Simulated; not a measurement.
**GaCo: energies, forces and stress near the listed structure**

A set of self-consistent runs on GaCo under random distortions, other functionals, to map its energy surface near the listed cell.

Computed with an electronic-structure code (DFT PBE, scalar-relativistic, plane waves, PAW, unless a step's input says otherwise).

1 further run of the same task is left out (it didn't finish).

## 1. The starting structure

Symmetry: Pm-3m, No. 221, cubic system. Conventional cell: a = 2.878 Å, b = 2.878 Å, c = 2.878 Å, α = 90.00°, β = 90.00°, γ = 90.00°. Ga (site symmetry m-3m) has 8 Co at 2.49 Å as nearest neighbours. Co (site symmetry m-3m) has 8 Ga at 2.49 Å as nearest neighbours.

Coordinates:

```xyz
2
Lattice="2.8780 0.0000 0.0000 0.0000 2.8780 0.0000 0.0000 0.0000 2.8780" Properties=species:S:1:pos:R:3 pbc="T T T"
Ga    1.4390    1.4390    1.4390
Co    0.0000    0.0000    0.0000
```

The structure comes from the Crystallography Open Database.

## 2. Another functional, on a distorted cell: PBEsol

The change: strain xx, yy, zz, yz, xz, xy = +2.2, +2.2, +2.2, +0.0, +0.0, +0.0 %.

Input file input.yaml:

```yaml
crystal:
  lattice:
    - [2.94212184, 0.0, 0.0]
    - [0.0, 2.94212184, 0.0]
    - [0.0, 0.0, 2.94212184]
  atoms:
    - { symbol: Ga, position: [0.5, 0.5, 0.5], spin: -0.01 }
    - { symbol: Co, position: [0.0, 0.0, 0.0], spin: 0.16 }
basis:
  ecutwfc: 420
kpoints:
  mp_grid: { grid: [14, 14, 14] }
hamiltonian:
  xc: pbesol
scf:
  occupations: { method: gaussian, width: 0.1 }
output:
  forces: true
  stress: true
  eigenvalues: true
  populations: true
magnetization:
  spin_polarized: true
```

On the command line:

```
$ dft run input.yaml --threads 1 --pin off --max-ram 2560MiB --backend cpu --events-out ev --progress --plain --runs-dir out
```

What it wrote, shortened:

```text
Warning: RAYON_NUM_THREADS=1 ignored (pool sized by the plan → 1); use --threads N
[...]
Pseudopotentials: kind: paw
Pseudopotential: Ga, paw, valence charge 13, recommended cutoff 420 eV (normal), Ga.paw
Pseudopotential: Co, paw, valence charge 17, recommended cutoff 420 eV (normal), Co.paw
Functional definition: PBEsol
[...]
Crystal: 2 atoms, lattice volume = 25.467 Å³
Basis set: ecut = 420 eV, 485 PW (Γ), exchange–correlation on 40×40×40 points (8 copies of the dense FFT grid, shifted against one another)
Bands: 20, of which v1, the nominal top of the filled ones, is band 15 counted from 1 (14 counted from 0)
Symmetry: 48 space group operations
Space group: Pm-3m (ITA 221), of the structure as read, at distance tolerance 2.9e-5 Å
Magnetic group: BNS 221.92 (UNI 1594), of the structure as read, at distance tolerance 2.9e-5 Å
k-points: 120 of 2744
[...]
Starting moments: Σ|m| = 0.17 μB on 2 of 2 sites
[...]
SCF iter   1: F=—  HF=-8833.776203 eV  |F-HF|=—  |Δ(HF+E_count)|=         —  Δρ=2.98e-2 (↑2.98e-2 ↓2.53e-2)  dr2=5.14e-1  dr2_m=1.19e-2  M=0.060 μB ∫|m|=0.083 μB  β_m=0.30  ethr=1.71e-3  ⟨swp⟩=1.0  Hψ=26372  notcnv=0
[...]
SCF iter  14: F=-8836.713947 eV  HF=-8836.713947 eV  |F-HF|=5.09e-11  |Δ(HF+E_count)|=  1.35e-10  Δρ=4.72e-7 (↑4.72e-7 ↓1.02e-7)  dr2=6.03e-11  dr2_m=1.03e-11  M=0.125 μB ∫|m|=0.163 μB  ethr=2.98e-12  ⟨swp⟩=3.7  Hψ=15579  notcnv=0
[...]
SCF converged after 14 iterations
Magnetization: 0.1249 μB (15.0624 up, 14.9376 down)
Absolute magnetization: 0.1628 μB (∫|ρ↑−ρ↓|, with the PAW one-centre terms)
Spin contamination: 0.0026 ħ² per cell (⟨S²⟩ above its minimum at these occupations)
Per-site moments (μB) at R_I (Å): [(-0.005958786654253078, 1.051030304968469), (0.14319335071912273, 1.051030304968469)]
Free energy (F): -8836.713947 eV
[...]
E sigma→0 (E₀):  -8836.710064 eV
Entropy (-TS):   -0.007766 eV (-3.883 meV/atom)
Fermi energy:    15.400428 eV
[...]
--- Forces (eV/Å), atoms counted from 1 ---
  atom   1  Ga     0.00000000    -0.00000000     0.00000000
  atom   2  Co    -0.00000000     0.00000000     0.00000000
[...]
--- Stress (GPa, compression-positive) ---
      -16.487297       0.000000       0.000000
       -0.000000     -16.487297       0.000000
        0.000000       0.000000     -16.487297
  P = ⅓ Tr σ = -16.4873 GPa (-164.873 kbar)
--- Band table (eV; the first three rows and the last of 240) ---
  k-point 0 ↑: bands = ["-78.9477", "-42.3892", "-42.3892", "-42.3892", "0.4212", "0.4212", "0.7110", "0.7110", "0.7110", "3.8417", "12.9987", "12.9987", "14.7231", "14.7231", "14.7231", "20.3448", "20.3448", "20.3448", "25.9844", "25.9844"]
[...]
--- Löwdin populations: 2 sites ---
  site symbol       q [e]    m [muB]
     0     Ga     13.4051    -0.0116
     1     Co     16.4672     0.1408
  spilling = 0.004255 (of n_electrons = 30.000000)
```

Wall time 13 s (1 thread of Arm Neoverse V1, shared host); peak memory 0.39 GiB.

Site by site:

```csv
atom,moment in the atom's sphere (μB),Löwdin electrons
Ga1,-0.01,13.41
Co2,0.14,16.47
```

## 3. Variant: mp_grid.grid [9, 9, 9], hubbard.sites [{species: Co, l: d, u_eff: 1.0}], hubbard.double_counting amf, mixing.algorithm anderson, mixing.beta 0.5, mixing.ndim 2

Edit input.yaml of step 2 so:

```diff
@@ -11,12 +11,13 @@
 kpoints:
-  mp_grid: { grid: [14, 14, 14] }
+  mp_grid: { grid: [9, 9, 9] }
 hamiltonian:
   xc: pbesol
+  hubbard: { sites: [{ species: Co, l: d, u_eff: 1.0 }], double_counting: amf }
 scf:
   occupations: { method: gaussian, width: 0.1 }
+  mixing: { algorithm: anderson, beta: 0.5, ndim: 2 }
 output:
   forces: true
+  eigenvalues: true
   stress: true
-  eigenvalues: true
-  populations: true
 magnetization:
```

On the command line:

```
$ dft run input.yaml --threads 1 --pin off --max-ram 2560MiB --backend cpu --events-out ev --progress --plain --runs-dir out
```

What it wrote, shortened:

```text
Warning: RAYON_NUM_THREADS=1 ignored (pool sized by the plan → 1); use --threads N
Ga: projections on atomic orbitals take those of the free atom [Ar] 3d10 4s2 4p1, of charge +0.00 (hamiltonian.pseudopotentials.projection_atoms); the dataset's partial waves leave at most 1.1e-6 of an orbital's norm unspanned inside its sphere
Co: projections on atomic orbitals take those of the free atom [Ne] 3s2 3p6 3d7 4s2, of charge +0.00 (hamiltonian.pseudopotentials.projection_atoms); the dataset's partial waves leave at most 1.4e-6 of an orbital's norm unspanned inside its sphere
[...]
[... 4 set-up lines as earlier in the session ...]
[...]
Crystal: 2 atoms, lattice volume = 25.467 Å³
[...]
Per-site moments (μB) at R_I (Å): [(-0.015610086749084272, 1.051030304968469), (0.3600234078093658, 1.051030304968469)]
Free energy (F): -8836.731346 eV
[...]
E sigma→0 (E₀):  -8836.726924 eV
Entropy (-TS):   -0.008844 eV (-4.422 meV/atom)
Fermi energy:    15.302226 eV
[...]
DFT+U double counting: amf (around mean field; hamiltonian.hubbard.double_counting)
--- Forces (eV/Å), atoms counted from 1 ---
  atom   1  Ga     0.00000000    -0.00000000     0.00000000
  atom   2  Co    -0.00000000     0.00000000    -0.00000000
[...]
--- Stress (GPa, compression-positive) ---
      -16.021453       0.000000       0.000000
        0.000000     -16.021453       0.000000
        0.000000       0.000000     -16.021453
  P = ⅓ Tr σ = -16.0215 GPa (-160.215 kbar)
--- Band table (eV; the first three rows and the last of 70) ---
  k-point 0 ↑: bands = ["-79.1028", "-42.5406", "-42.5406", "-42.5406", "0.4310", "0.4310", "0.7206", "0.7206", "0.7206", "3.8508", "12.8597", "12.8597", "14.6223", "14.6223", "14.6223", "20.3529", "20.3529", "20.3529", "25.9477", "25.9477"]
[...]
Occupation matrices written to <dir>
```

Caution: the run may have ended on a state that is not the lowest.

Wall time 43 s (1 thread of Arm Neoverse V1, shared host); peak memory 0.38 GiB.

```csv
run,ending,energy change,pressure (GPa),gap (eV),abs. moment (μB),force (eV/Å),cycles,time
step 2,converged,0,-16.5,0.00,0.16,0.00,14,13 s
variant,converged,-8.7 meV/atom (U changed: no physical gain or loss),-16.0,0.00,0.41,0.00,107,43 s
```

Changing the k-point mesh, Hubbard U and mixing moves the energy by -8.7 meV/atom, and the pressure goes from -16.5 to -16.0 GPa and the absolute moment goes from 0.16 to 0.41 μB. The U term adds an energy of its own, so the shift says nothing about which run is better. Cost: 107 SCF cycles against 14, 43 s against 13 s.

## 4. A random distortion, cell strained

The change: strain xx, yy, zz, yz, xz, xy = -4.8, -2.3, -1.4, -0.4, -0.2, -0.9 %; atoms moved by 0.15 Å root mean square, at most 0.15 Å.

Input file input.yaml:

```yaml
crystal:
  lattice:
    - [2.73896382, -0.02610346, -0.00641794]
    - [-0.02610346, 2.81148942, -0.01030324]
    - [-0.00641794, -0.01030324, 2.83908944]
  atoms:
    - { symbol: Ga, position: [0.5220396108, 0.4604447533, 0.4741938846], spin: -0.01 }
    - { symbol: Co, position: [-0.0220396108, 0.0395552467, 0.0258061154], spin: 0.16 }
basis:
  ecutwfc: 420
kpoints:
  mp_grid: { grid: [14, 14, 14] }
hamiltonian:
  xc: pbe
scf:
  occupations: { method: gaussian, width: 0.1 }
output:
  forces: true
  stress: true
  eigenvalues: true
  populations: true
magnetization:
  spin_polarized: true
```

On the command line:

```
$ dft run input.yaml --threads 1 --pin off --max-ram 2560MiB --backend cpu --events-out ev --progress --plain --runs-dir out
```

What it wrote:

```text
Warning: RAYON_NUM_THREADS=1 ignored (pool sized by the plan → 1); use --threads N
Engine: dft, aarch64-unknown-linux-gnu
[... 3 set-up lines as earlier in the session ...]
Functional definition: PBE
  parameter kappa = 0.804
  parameter beta = 0.06672455060314922
  exchange = pbe_x(kappa = kappa, mu = beta*pi^2/3)
  correlation = pbe_c(beta = beta)
Crystal: 2 atoms, lattice volume = 21.860 Å³
Basis set: ecut = 420 eV, 439 PW (Γ), exchange–correlation on 40×40×40 points (8 copies of the dense FFT grid, shifted against one another)
Bands: 20, of which v1, the nominal top of the filled ones, is band 15 counted from 1 (14 counted from 0)
Symmetry: 1 space group operations
Space group: P1 (ITA 1), of the structure as read, at distance tolerance 2.8e-5 Å
Magnetic group: BNS 1.1 (UNI 1), of the structure as read, at distance tolerance 2.8e-5 Å
k-points: 1376 of 2744 (time reversal used)
Non-local potential: Ga, projectors of the file, l = 0: 2, l = 1: 2, l = 2: 3, l = 3: 1
Non-local potential: Co, projectors of the file, l = 0: 3, l = 1: 2, l = 2: 3, l = 3: 1
PAW form: soft (Blöchl's): semilocal exchange-correlation on the pseudo side does not see the compensation charge
PAW one-centre angular grid: Ga, 590 points (default); XC on 64 Gauss nodes
PAW one-centre angular grid: Co, 590 points (default); XC on 64 Gauss nodes
Initial density: superposition of atomic densities (chi_scale 0.1, normalization cell)
Starting moments: Σ|m| = 0.17 μB on 2 of 2 sites
Initial wavefunctions: pseudopotential atomic-orbital guess
Functional: x = pbe(κ = 0.804, μ = 0.2195149727645171), c = pbe(β = 0.06672455060314922)
iter 1 solved again at ethr=2.11e-3 eV; its pass at ethr=3.10e-3 eV (dr2=6.34e-1 eV) is discarded
SCF iter   1: F=—  HF=-8904.364361 eV  |F-HF|=—  |Δ(HF+E_count)|=         —  Δρ=3.63e-2 (↑3.63e-2 ↓2.98e-2)  dr2=6.34e-1  dr2_m=2.20e-2  M=0.038 μB ∫|m|=0.054 μB  β_m=0.30  ethr=2.11e-3  ⟨swp⟩=1.0  Hψ=307252  notcnv=0
Mixer restart at iter 1: flushing history
preconditioner: auto → none  [metal: Δε(μ)=0.001 eV  Ē_g=15.163 eV  σ=0.100 eV  W_gap=0.00  n_scr=6 (ndim 8)  ℏωp=37.3 eV  f_vac=0.000  D(μ)=1.08/eV (n_scr^D=6)  sad-step TF]
SCF iter   2: F=—  HF=-8906.260656 eV  |F-HF|=—  |Δ(HF+E_count)|=    1.90e0  Δρ=2.75e-2 (↑2.10e-2 ↓2.75e-2)  dr2=5.35e-1  dr2_m=1.16e-2  M=0.036 μB ∫|m|=0.051 μB  β_m=0.50  ethr=2.11e-3  ⟨swp⟩=2.0  Hψ=68179  notcnv=0
SCF iter   3: F=—  HF=-8908.251843 eV  |F-HF|=—  |Δ(HF+E_count)|=    1.99e0  Δρ=1.65e-2 (↑1.65e-2 ↓1.18e-2)  dr2=5.55e-2  dr2_m=3.53e-3  M=0.035 μB ∫|m|=0.048 μB  β_m=0.53  ethr=1.78e-3  ⟨swp⟩=3.1  Hψ=107045  notcnv=0
SCF iter   4: F=—  HF=-8908.987847 eV  |F-HF|=—  |Δ(HF+E_count)|=   7.36e-1  Δρ=1.20e-2 (↑9.74e-3 ↓1.20e-2)  dr2=8.63e-2  dr2_m=2.97e-4  M=0.037 μB ∫|m|=0.048 μB  β_m=0.50  ethr=1.85e-4  ⟨swp⟩=2.0  Hψ=118662  notcnv=0  defer=1603
SCF iter   5: F=—  HF=-8909.094911 eV  |F-HF|=—  |Δ(HF+E_count)|=   1.07e-1  Δρ=9.80e-3 (↑8.36e-3 ↓9.80e-3)  dr2=5.39e-2  dr2_m=1.17e-4  M=0.036 μB ∫|m|=0.046 μB  β_m=0.75  ethr=1.85e-4  ⟨swp⟩=2.7  Hψ=84998  notcnv=0  defer=1673
SCF iter   6: F=—  HF=-8909.142010 eV  |F-HF|=—  |Δ(HF+E_count)|=   4.71e-2  Δρ=4.20e-3 (↑3.39e-3 ↓4.20e-3)  dr2=9.53e-3  dr2_m=3.42e-5  M=0.034 μB ∫|m|=0.043 μB  β_m=0.78  ethr=1.80e-4  ⟨swp⟩=2.0  Hψ=76425  notcnv=0  defer=1673
SCF iter   7: F=—  HF=-8909.146197 eV  |F-HF|=—  |Δ(HF+E_count)|=   4.19e-3  Δρ=1.37e-3 (↑7.76e-4 ↓1.37e-3)  dr2=7.89e-4  dr2_m=1.95e-5  M=0.032 μB ∫|m|=0.040 μB  β_m=0.89  ethr=3.18e-5  ⟨swp⟩=1.2  Hψ=75377  notcnv=0  defer=1667
SCF iter   8: F=—  HF=-8909.146578 eV  |F-HF|=—  |Δ(HF+E_count)|=   3.81e-4  Δρ=2.98e-4 (↑2.98e-4 ↓2.69e-4)  dr2=5.04e-6  dr2_m=1.43e-5  M=0.029 μB ∫|m|=0.036 μB  β_m=0.94  ethr=2.63e-6  ⟨swp⟩=2.0  Hψ=72260  notcnv=0  defer=1713
SCF iter   9: F=—  HF=-8909.146586 eV  |F-HF|=—  |Δ(HF+E_count)|=   7.28e-6  Δρ=6.06e-4 (↑6.06e-4 ↓1.42e-4)  dr2=7.61e-5  dr2_m=1.26e-5  M=0.027 μB ∫|m|=0.033 μB  β_m=0.94  ethr=1.68e-8  ⟨swp⟩=2.1  Hψ=97333  notcnv=0  defer=1718
SCF iter  10: F=—  HF=-8909.146577 eV  |F-HF|=—  |Δ(HF+E_count)|=   8.73e-6  Δρ=6.72e-4 (↑6.72e-4 ↓5.88e-4)  dr2=2.56e-4  dr2_m=5.08e-7  M=0.013 μB ∫|m|=0.016 μB  β_m=0.88  ethr=1.68e-8  ⟨swp⟩=2.5  Hψ=101218  notcnv=0  defer=1725  recentre
SCF iter  11: F=—  HF=-8909.146593 eV  |F-HF|=—  |Δ(HF+E_count)|=   1.58e-5  Δρ=9.38e-5 (↑6.13e-5 ↓9.38e-5)  dr2=2.88e-6  dr2_m=6.88e-7  M=0.012 μB ∫|m|=0.014 μB  β_m=0.79  ethr=1.68e-8  ⟨swp⟩=3.0  Hψ=107993  notcnv=0  defer=1712
SCF iter  12: F=—  HF=-8909.146592 eV  |F-HF|=—  |Δ(HF+E_count)|=   1.24e-7  Δρ=8.08e-5 (↑8.08e-5 ↓1.38e-5)  dr2=7.25e-7  dr2_m=3.77e-7  M=0.008 μB ∫|m|=0.009 μB  β_m=0.82  ethr=9.59e-9  ⟨swp⟩=2.1  Hψ=93215  notcnv=0  defer=1715
SCF iter  13: F=—  HF=-8909.146593 eV  |F-HF|=—  |Δ(HF+E_count)|=   5.31e-7  Δρ=2.85e-5 (↑2.85e-5 ↓1.37e-5)  dr2=2.44e-7  dr2_m=1.73e-8  M=0.003 μB ∫|m|=0.003 μB  β_m=0.82  ethr=2.42e-9  ⟨swp⟩=2.2  Hψ=97420  notcnv=0  defer=1714
SCF iter  14: F=—  HF=-8909.146593 eV  |F-HF|=—  |Δ(HF+E_count)|=   1.41e-7  Δρ=7.07e-6 (↑7.07e-6 ↓4.16e-6)  dr2=3.64e-9  dr2_m=5.70e-9  M=0.001 μB ∫|m|=0.001 μB  β_m=0.82  ethr=8.14e-10  ⟨swp⟩=2.1  Hψ=94048  notcnv=0  defer=1714
SCF iter  15: F=—  HF=-8909.146593 eV  |F-HF|=—  |Δ(HF+E_count)|=   1.30e-8  Δρ=3.06e-6 (↑2.59e-6 ↓3.06e-6)  dr2=4.77e-10  dr2_m=1.38e-9  M=0.001 μB ∫|m|=0.001 μB  β_m=0.77  ethr=1.21e-11  ⟨swp⟩=3.0  Hψ=104074  notcnv=0  defer=1714
SCF iter  16: F=—  HF=-8909.146593 eV  |F-HF|=—  |Δ(HF+E_count)|=   2.60e-9  Δρ=4.49e-7 (↑2.68e-7 ↓4.49e-7)  dr2=4.03e-11  dr2_m=1.25e-11  M=0.000 μB ∫|m|=0.000 μB  β_m=0.75  ethr=1.59e-12  ⟨swp⟩=3.0  Hψ=118409  notcnv=0  defer=1714
```

Wall time 4.3 min (1 thread of Arm Neoverse V1, shared host).

It was stopped at the time limit.

## 5. Summary of results

| step | case | energy (meV/atom) | pressure (GPa) | largest force (eV/Å) | gap on the mesh (eV) |
| --- | --- | --- | --- | --- | --- |
|  | listed cell, run earlier | 0 | 0.7 | 0.00 | 0.00 |
| 2 | another functional, on a distorted cell: PBEsol | n/a | -16.5 | 0.00 | 0.00 |
| 4 | a random distortion, cell strained | timeout |  |  |  |

Energies are counted from the listed cell, with the smearing taken to zero. Other atoms or functionals have another zero of energy (n/a). A gap of 0.00 means none on the mesh at this level.

What this shows: At the listed geometry the pressure is 0.7 GPa and the largest force 0.00 eV/Å: close to this functional's equilibrium.
